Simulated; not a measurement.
# BH3Br (doublet): one geometry, many settings at distance Br1–H2 along a hydrogen transfer = 1.321 Å

What do other methods and options give for BH3Br (doublet) at this geometry, and how long do they take?

Program: an electronic-structure code, Gaussian basis. Level of theory: the settings change from run to run. These are calculated values, not measurements.

16 further runs of the same task are left out: 9 for a known fault of the program, 1 for a mislabelled method, 6 that didn't finish.

**1. The system**

The geometry derives from fragments relaxed apart (PBE0/def2-TZVP) and kept rigid, so it is no stationary point. A hydrogen atom is moved between rigid fragments. No spin-orbit coupling is included. The filled d shell of Br may be among the frozen orbitals whatever the setting's name suggests; the logs give the count.

5 atoms, charge 0, spin multiplicity 2.

Atoms are counted from 1 here; the program's logs count them from 0.

Bond lengths: Br1–H2 1.321 Å, B3–H4 1.191 Å, B3–H5 1.191 Å. Angles: H4–B3–H5 129.4°.

**2. CASCI(5,5)/6-31G**

Input file in.yaml:

```yaml
crystal:
  periodic: [false, false, false]
  atoms:
    - {symbol: Br, position_ang: [-0.426083, 0.000000, 0.000000]}
    - {symbol: H, position_ang: [0.894917, 0.000000, 0.000000]}
    - {symbol: B, position_ang: [2.503917, 0.000000, 0.000000]}
    - {symbol: H, position_ang: [3.012991, 0.000000, 1.077008]}
    - {symbol: H, position_ang: [3.012991, 0.000000, -1.077008]}
basis:
  gaussian: {orbitals: 6-31G}
magnetization: {spin_polarized: false, initial_magnetization: 1}
correlation: {active_space: {window: {electrons: 5, orbitals: 5}, fixed_orbitals: true}}
scf: {lower_state_search: off}
output: {forces: true}
```

On the command line:

```
$ dft run in.yaml --threads 1 --pin off --events-out ev --progress --plain --max-ram 2393MiB
```

Standard output:

```text
Functional definition: HF
  name "HF"
  cite "Fock, Z. Phys. 61, 126 (1930) doi:10.1007/BF01340294"
  parent pbe
  exchange = exact_x
  correlation = 0
these checks for a lower state are left out or cut short: starts, cluster_reference, orbital_swaps, neighbouring_geometries, increment
481 factors; integrals over basis functions are off by at most 5.0e-4 eV
mean field evaluation 1: about -70703.2030 eV, gradient 1.3e1 eV
mean field evaluation 2: about -70703.2023 eV, gradient 1.3e1 eV
mean field evaluation 4: about -70704.2502 eV, gradient 1.9e0 eV
mean field evaluation 8: about -70704.2666 eV, gradient 1.3e-1 eV
mean field -70704.26684152 eV, -2598.3338813525 hartree, gradient 8.7e-6 eV, S^2 0.750000; 0 other end points of the search recorded, 0 dependent functions left out
reference -70704.26684152 eV, -2598.3338813525 hartree; 22, 21 occupied and 22, 23 virtual orbitals, 481 factors
state -70704.27781645 eV, -2598.3342846737 hartree
the calculation of the forces begins
Total energy: -70704.27781645 eV, -2598.3342846737 hartree
Atom 0 at    -0.426083     0.000000     0.000000 Å, force    -6.615891     0.000000    -0.000000 eV/Å
Atom 1 at     0.894917     0.000000     0.000000 Å, force     4.958227     0.000000     0.000000 eV/Å
Atom 2 at     2.503917     0.000000     0.000000 Å, force     1.859214    -0.000000    -0.000000 eV/Å
Atom 3 at     3.012991     0.000000     1.077008 Å, force    -0.100775    -0.000000    -0.299689 eV/Å
Atom 4 at     3.012991     0.000000    -1.077008 Å, force    -0.100775     0.000000     0.299689 eV/Å
Dipole moment:     0.589859     0.000000     0.000000 e Å
Checks for a lower state left out: starts, cluster_reference, orbital_swaps, neighbouring_geometries, increment
```

It took 0.57 s on 1 thread of Intel Xeon 6975P-C, shared host.

From the report: 24 determinants; active occupations 2.00, 2.00, 1.00, 0.00, 0.00.

**3. BCCD(T) on UHF/cc-pVDZ**

Edit in.yaml of step 2 so:

```diff
@@ -9,6 +9,4 @@
 basis:
-  gaussian: {orbitals: 6-31G}
-magnetization: {spin_polarized: false, initial_magnetization: 1}
-correlation: {active_space: {window: {electrons: 5, orbitals: 5}, fixed_orbitals: true}}
-scf: {lower_state_search: off}
-output: {forces: true}
+  gaussian: {orbitals: cc-pVDZ}
+magnetization: {spin_polarized: true, initial_magnetization: 1}
+correlation: {method: bccd_t, electrons: outside_noble_gas}
```

The command is unchanged.

Standard output (excerpt; [...] marks lines left out):

```text
Functional definition: HF
  name "HF"
  cite "Fock, Z. Phys. 61, 126 (1930) doi:10.1007/BF01340294"
  parent pbe
[...]
577 factors; integrals over basis functions are off by at most 1.3e-3 eV
[...]
mean field -70714.08419672 eV, -2598.6946625017 hartree, gradient 1.3e-6 eV, S^2 0.762112; 3 other end points of the search recorded, 0 dependent functions left out
determinant -70714.08419672 eV, -2598.6946625017 hartree, with singles and doubles -70720.50391142 eV, -2598.9305826656 hartree
determinant -70712.86818206 eV, -2598.6499747872 hartree, with singles and doubles -70719.40416854 eV, -2598.8901678600 hartree
15 core orbitals not correlated: weight in the atoms' cores, before any rotation towards them, 1.000 or more for the frozen orbitals, at most 0.000 for the correlated occupied ones
reference -70714.08419672 eV, -2598.6946625017 hartree; 7, 6 occupied and 34, 35 virtual orbitals, 577 factors
second order -5.49885959 eV of doubles, -0.00000000 eV of singles
cycle   1  -6.41631694 eV  change    3.4e-3 eV  update   3.0e-3
[...]
cycle   7  -6.41560823 eV  change    7.3e-7 eV  update   6.9e-6
perturbative correction -0.11786722 eV, -0.0043315405 hartree
Total energy: -70720.61767217 eV, -2598.9347632960 hartree
```

Run time: 2.1 s. Hardware: 1 thread of Intel Xeon 6975P-C, shared host.

From the report: ⟨S²⟩ of the determinant 0.762 (pure doublet: 0.75); correlation -6.5335 eV; largest double amplitude 0.04.

**4. CCSD on ROHF/cc-pVDZ**

Edit in.yaml of step 3 so:

```diff
@@ -10,3 +10,4 @@
   gaussian: {orbitals: cc-pVDZ}
-magnetization: {spin_polarized: true, initial_magnetization: 1}
-correlation: {method: bccd_t, electrons: outside_noble_gas}
+magnetization: {spin_polarized: false, initial_magnetization: 1}
+correlation: {method: ccsd, electrons: outside_noble_gas, diis_vectors: 1}
+output: {forces: true}
```

Launched as before.

Standard output (excerpt; [...] marks lines left out):

```text
Functional definition: HF
  name "HF"
  cite "Fock, Z. Phys. 61, 126 (1930) doi:10.1007/BF01340294"
  parent pbe
[...]
577 factors; integrals over basis functions are off by at most 1.3e-3 eV
[...]
mean field -70713.98414462 eV, -2598.6909856548 hartree, gradient 1.4e-6 eV, S^2 0.750000; 3 other end points of the search recorded, 0 dependent functions left out
[...]
determinant -70713.98414462 eV, -2598.6909856548 hartree, with singles and doubles -70720.50179761 eV, -2598.9305049844 hartree
determinant -70712.74803347 eV, -2598.6455594079 hartree, with singles and doubles -70719.40273591 eV, -2598.8901152120 hartree
15 core orbitals not correlated: weight in the atoms' cores, before any rotation towards them, 1.000 or more for the frozen orbitals, at most 0.000 for the correlated occupied ones
reference -70713.98414462 eV, -2598.6909856548 hartree; 7, 6 occupied and 34, 35 virtual orbitals, 577 factors
second order -5.55140388 eV of doubles, -0.05495370 eV of singles
cycle   1  -6.51764686 eV  change    6.1e-6 eV  update   3.5e-4
[...]
cycle  14  -6.51768456 eV  change   -1.4e-7 eV  update   4.6e-7
[...]
Total energy: -70720.50182918 eV, -2598.9305061445 hartree
Atom 0 at    -0.426083     0.000000     0.000000 Å, force    -6.394097     0.000000    -0.000000 eV/Å
Atom 1 at     0.894917     0.000000     0.000000 Å, force     5.239600    -0.000000    -0.000000 eV/Å
Atom 2 at     2.503917     0.000000     0.000000 Å, force     0.842317     0.000000    -0.000000 eV/Å
Atom 3 at     3.012991     0.000000     1.077008 Å, force     0.156090     0.000000     0.278661 eV/Å
Atom 4 at     3.012991     0.000000    -1.077008 Å, force     0.156090     0.000000    -0.278661 eV/Å
Dipole moment:     0.412236    -0.000000     0.000000 e Å
```

Wall time 3.5 s (1 thread of Intel Xeon 6975P-C, shared host).

From the report: correlation -6.5177 eV; T1 0.016; largest double amplitude 0.05.

**5. HF/cc-pVDZ**

Edit in.yaml of step 4 so:

```diff
@@ -11,3 +11,3 @@
 magnetization: {spin_polarized: false, initial_magnetization: 1}
-correlation: {method: ccsd, electrons: outside_noble_gas, diis_vectors: 1}
-output: {forces: true}
+hamiltonian: {xc: hf}
+output: {forces: true, orbitals: {seedname: orbitals}}
```

The command is unchanged.

Standard output (excerpt; [...] marks lines left out):

```text
Functional definition: HF
  name "HF"
  cite "Fock, Z. Phys. 61, 126 (1930) doi:10.1007/BF01340294"
  parent pbe
[...]
577 factors; integrals over basis functions are off by at most 1.3e-3 eV
[...]
mean field -70713.98414462 eV, -2598.6909856548 hartree, gradient 2.8e-5 eV, S^2 0.750000; 0 other end points of the search recorded, 0 dependent functions left out
[...]
reference -70713.98414462 eV, -2598.6909856548 hartree; 22, 21 occupied and 34, 35 virtual orbitals, 577 factors
Total energy: -70713.98414462 eV, -2598.6909856548 hartree
Atom 0 at    -0.426083     0.000000     0.000000 Å, force    -6.121395     0.000000     0.000000 eV/Å
Atom 1 at     0.894917     0.000000     0.000000 Å, force     4.332775    -0.000000    -0.000000 eV/Å
Atom 2 at     2.503917     0.000000     0.000000 Å, force     1.681137    -0.000000    -0.000000 eV/Å
Atom 3 at     3.012991     0.000000     1.077008 Å, force     0.053741     0.000000     0.006889 eV/Å
Atom 4 at     3.012991     0.000000    -1.077008 Å, force     0.053741    -0.000000    -0.006889 eV/Å
Dipole moment:     0.468517    -0.000000     0.000000 e Å
```

It took 0.75 s on 1 thread of Intel Xeon 6975P-C, shared host.

**6. BCCD(T) on ROHF/STO-3G**

Edit in.yaml of step 5 so:

```diff
@@ -9,5 +9,4 @@
 basis:
-  gaussian: {orbitals: cc-pVDZ}
+  gaussian: {orbitals: STO-3G}
 magnetization: {spin_polarized: false, initial_magnetization: 1}
-hamiltonian: {xc: hf}
-output: {forces: true, orbitals: {seedname: orbitals}}
+correlation: {method: bccd_t, electrons: outside_noble_gas}
```

The command is unchanged.

Standard output (excerpt; [...] marks lines left out):

```text
Functional definition: HF
  name "HF"
  cite "Fock, Z. Phys. 61, 126 (1930) doi:10.1007/BF01340294"
  parent pbe
[...]
282 factors; integrals over basis functions are off by at most 3.7e-5 eV
[...]
mean field -69949.93400002 eV, -2570.6126607326 hartree, gradient 5.8e-6 eV, S^2 0.750000; 3 other end points of the search recorded, 0 dependent functions left out
determinant -69949.93400002 eV, -2570.6126607326 hartree, with singles and doubles -69951.51674824 eV, -2570.6708256568 hartree
determinant -69948.41725140 eV, -2570.5569212487 hartree, with singles and doubles -69950.22970229 eV, -2570.6235275906 hartree
15 core orbitals not correlated: weight in the atoms' cores, before any rotation towards them, 0.998 or more for the frozen orbitals, at most 0.000 for the correlated occupied ones
reference -69949.93400002 eV, -2570.6126607326 hartree; 7, 6 occupied and 4, 5 virtual orbitals, 282 factors
second order -1.04113902 eV of doubles, -0.03352945 eV of singles
cycle   1  -1.58356805 eV  change   -8.2e-4 eV  update   3.5e-3
[...]
cycle   7  -1.58153502 eV  change   -2.5e-6 eV  update   5.5e-6
perturbative correction -0.00953611 eV, -0.0003504454 hartree
Total energy: -69951.52507115 eV, -2570.6711315181 hartree
```

Wall time 0.42 s (1 thread of Intel Xeon 6975P-C, shared host).

From the report: correlation -1.5911 eV; largest double amplitude 0.06.

**7. FCI/STO-3G**

Edit in.yaml of step 6 so:

```diff
@@ -11,2 +11,4 @@
 magnetization: {spin_polarized: false, initial_magnetization: 1}
-correlation: {method: bccd_t, electrons: outside_noble_gas}
+correlation: {method: fci, electrons: outside_noble_gas}
+accuracy: high
+output: {forces: true}
```

Same command.

Standard output (excerpt; [...] marks lines left out):

```text
Functional definition: HF
  name "HF"
  cite "Fock, Z. Phys. 61, 126 (1930) doi:10.1007/BF01340294"
  parent pbe
[...]
344 factors; integrals over basis functions are off by at most 4.5e-8 eV
[...]
mean field -69949.93405084 eV, -2570.6126626002 hartree, gradient 3.5e-8 eV, S^2 0.750000; 2 other end points of the search recorded, 0 dependent functions left out
[...]
15 core orbitals not correlated: weight in the atoms' cores, before any rotation towards them, 0.998 or more for the frozen orbitals, at most 0.000 for the correlated occupied ones
reference -69949.93405084 eV, -2570.6126626002 hartree; 7, 6 occupied and 4, 5 virtual orbitals, 344 factors
state -69951.53094483 eV, -2570.6713473718 hartree
[...]
Total energy: -69951.53094483 eV, -2570.6713473718 hartree
Atom 0 at    -0.426083     0.000000     0.000000 Å, force    -7.546490     0.000000    -0.000000 eV/Å
Atom 1 at     0.894917     0.000000     0.000000 Å, force     6.303851    -0.000000     0.000000 eV/Å
Atom 2 at     2.503917     0.000000     0.000000 Å, force     0.955815     0.000000     0.000000 eV/Å
Atom 3 at     3.012991     0.000000     1.077008 Å, force     0.143412     0.000000    -0.289352 eV/Å
Atom 4 at     3.012991     0.000000    -1.077008 Å, force     0.143412     0.000000     0.289352 eV/Å
Dipole moment:     0.397650     0.000000     0.000000 e Å
```

Run time: 0.87 s. Hardware: 1 thread of Intel Xeon 6975P-C, shared host.

From the report: 38,280 determinants, symmetry A1.

**8. CCSD(T) on UHF/def2-SVP**

Edit in.yaml of step 7 so:

```diff
@@ -9,6 +9,5 @@
 basis:
-  gaussian: {orbitals: STO-3G}
-magnetization: {spin_polarized: false, initial_magnetization: 1}
-correlation: {method: fci, electrons: outside_noble_gas}
-accuracy: high
-output: {forces: true}
+  gaussian: {orbitals: def2-SVP, point_charges: [{charge: -1.00, position_ang: [7.111, 0.174, 0.713]}]}
+magnetization: {spin_polarized: true, initial_magnetization: 1}
+correlation: {method: ccsd_t, electrons: outside_noble_gas}
+scf: {lower_state_search: off}
```

Same command.

Standard output (excerpt; [...] marks lines left out):

```text
Functional definition: HF
  name "HF"
  cite "Fock, Z. Phys. 61, 126 (1930) doi:10.1007/BF01340294"
  parent pbe
[...]
609 factors; integrals over basis functions are off by at most 1.6e-3 eV
[...]
mean field -70705.93254361 eV, -2598.3950947753 hartree, gradient 2.5e-6 eV, S^2 0.761906; 0 other end points of the search recorded, 0 dependent functions left out
15 core orbitals not correlated: weight in the atoms' cores, before any rotation towards them, 1.000 or more for the frozen orbitals, at most 0.000 for the correlated occupied ones
reference -70705.93254361 eV, -2598.3950947753 hartree; 7, 6 occupied and 39, 40 virtual orbitals, 609 factors
second order -5.63369849 eV of doubles, -0.00000000 eV of singles
cycle   1  -6.30855688 eV  change   -6.7e-1 eV  update   5.4e-2
[...]
cycle   9  -6.53584560 eV  change    3.7e-6 eV  update   1.3e-5
perturbative correction -0.12687707 eV, -0.0046626464 hartree
Total energy: -70712.59526628 eV, -2598.6399453172 hartree
Checks for a lower state left out: stability, starts, cluster_reference, orbital_swaps, neighbouring_geometries, increment
```

Run time: 1.1 s. Hardware: 1 thread of Intel Xeon 6975P-C, shared host.

From the report: ⟨S²⟩ of the determinant 0.762 (pure doublet: 0.75); correlation -6.6627 eV; T1 0.010; largest double amplitude 0.04.

**9. The runs in one table**

Where basis and cores are those of an earlier UCCSDT(Q)/cc-pVDZ run (-70720.6441 eV), and the state is the same kind, the miss against it is given.

```
                                          level         correlated  functions  energy (eV)  from UCCSDT(Q) (meV)    time
                               CASCI(5,5)/6-31G                            44  -70704.2778                        0.57 s
                         BCCD(T) on UHF/cc-pVDZ  outside noble gas         56  -70720.6177                  26.5   2.1 s
                           CCSD on ROHF/cc-pVDZ  outside noble gas         56  -70720.5018                 142.3   3.5 s
                                     HF/cc-pVDZ                            56  -70713.9841                6660.0  0.75 s
                         BCCD(T) on ROHF/STO-3G  outside noble gas         26  -69951.5251                        0.42 s
                                     FCI/STO-3G  outside noble gas         26  -69951.5309                        0.87 s
CCSD(T) on UHF/def2-SVP (beside a point charge)  outside noble gas         61  -70712.5953                         1.1 s
```

**10. What came out**

| quantity | value |
| --- | --- |
| runs | 7 |
| quickest | BCCD(T) on ROHF/STO-3G, 0.42 s |
| slowest | CCSD on ROHF/cc-pVDZ, 3.5 s |

In words: Total energies in different bases, with other cores or another treatment of relativity can't be set against each other. CCSD on ROHF/cc-pVDZ took 8 times as long as BCCD(T) on ROHF/STO-3G; the jobs differ in more than the method. Among the correlated runs with a miss given, it spans +26 to +142 meV. Hartree-Fock, CASSCF and CASCI lack dynamic correlation by design.
